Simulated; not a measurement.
Program: an electronic-structure code.

The input (input.yaml):

```yaml
accuracy: low
crystal:
  lattice:
    - [7.666093, 0.0, 0.0]
    - [0.273997, 7.788792, 0.0]
    - [1.977168, 3.064689, 8.482087]
  atoms:
    - { symbol: Rb, position: [0.083643, 0.74743, 0.634543] }
    - { symbol: Rb, position: [0.810433, 0.168646, 0.881173] }
    - { symbol: Rb, position: [0.916357, 0.25257, 0.365457] }
    - { symbol: Rb, position: [0.189567, 0.831354, 0.118827] }
    - { symbol: Mo, position: [0.573883, 0.76332, 0.745269] }
    - { symbol: Mo, position: [0.426117, 0.23668, 0.254731] }
    - { symbol: As, position: [0.68339, 0.65199, 0.098168] }
    - { symbol: As, position: [0.31661, 0.34801, 0.901832] }
    - { symbol: As, position: [0.327708, 0.164044, 0.642325] }
    - { symbol: As, position: [0.672292, 0.835956, 0.357675] }
    - { symbol: O, position: [0.269095, 0.05249, 0.335431] }
    - { symbol: O, position: [0.517041, 0.777641, 0.53733] }
    - { symbol: O, position: [0.713008, 0.578104, 0.767266] }
    - { symbol: O, position: [0.286992, 0.421896, 0.232734] }
    - { symbol: O, position: [0.344864, 0.940142, 0.754575] }
    - { symbol: O, position: [0.66917, 0.419252, 0.160594] }
    - { symbol: O, position: [0.482959, 0.222359, 0.46267] }
    - { symbol: O, position: [0.431008, 0.296637, 0.729452] }
    - { symbol: O, position: [0.655136, 0.059858, 0.245425] }
    - { symbol: O, position: [0.887139, 0.751344, 0.024795] }
    - { symbol: O, position: [0.112861, 0.248656, 0.975205] }
    - { symbol: O, position: [0.119138, 0.219318, 0.624395] }
    - { symbol: O, position: [0.538594, 0.753239, 0.972513] }
    - { symbol: O, position: [0.568992, 0.703363, 0.270548] }
    - { symbol: O, position: [0.730905, 0.94751, 0.664569] }
    - { symbol: O, position: [0.33083, 0.580748, 0.839406] }
    - { symbol: O, position: [0.880862, 0.780682, 0.375605] }
    - { symbol: O, position: [0.461406, 0.246761, 0.027487] }
basis:
  ecutwfc: 420.0
kpoints:
  mp_grid: { grid: [1, 1, 1] }
hamiltonian:
  xc: pbe
scf:
  occupations: { method: fermi_dirac, width: 0.05 }
  lower_state_search: "off"
md:
  timestep: 1
  n_steps: 400
  ensemble: npt_langevin
  temperature: 500.0
  initial_velocities: maxwell_boltzmann
  seed: 263462
  friction: 0.02
  pressure: 20.0
  fix_cell: [angles]
```

Command:

```bash
$ dft run input.yaml --threads 2 --pin off --max-ram 5120MiB --backend cpu --events-out ev --progress --plain --runs-dir out
```

Q: What happens?

A: The input was rejected before any iteration.

```
Error: invalid value for `md.fix_cell`: [angles] moves the lengths of a cell of three orthogonal vectors, or of a hexagonal pair and its axis, to one part in 10,000 — type the conventional cell (crystal.reduce_to_primitive: false), its vectors to more digits where they are rounded, or move the angles too (md.fix_cell: [])
```

Time and hardware: the PBE dynamics run behind this (28 atoms in its input) lasted 0.11 s of wall time on 2 threads of Intel Xeon at 2.8 GHz (Skylake/Cascade Lake), with a peak memory of 0.12 GiB. The host was shared, so the time is rough. The program was a development build.
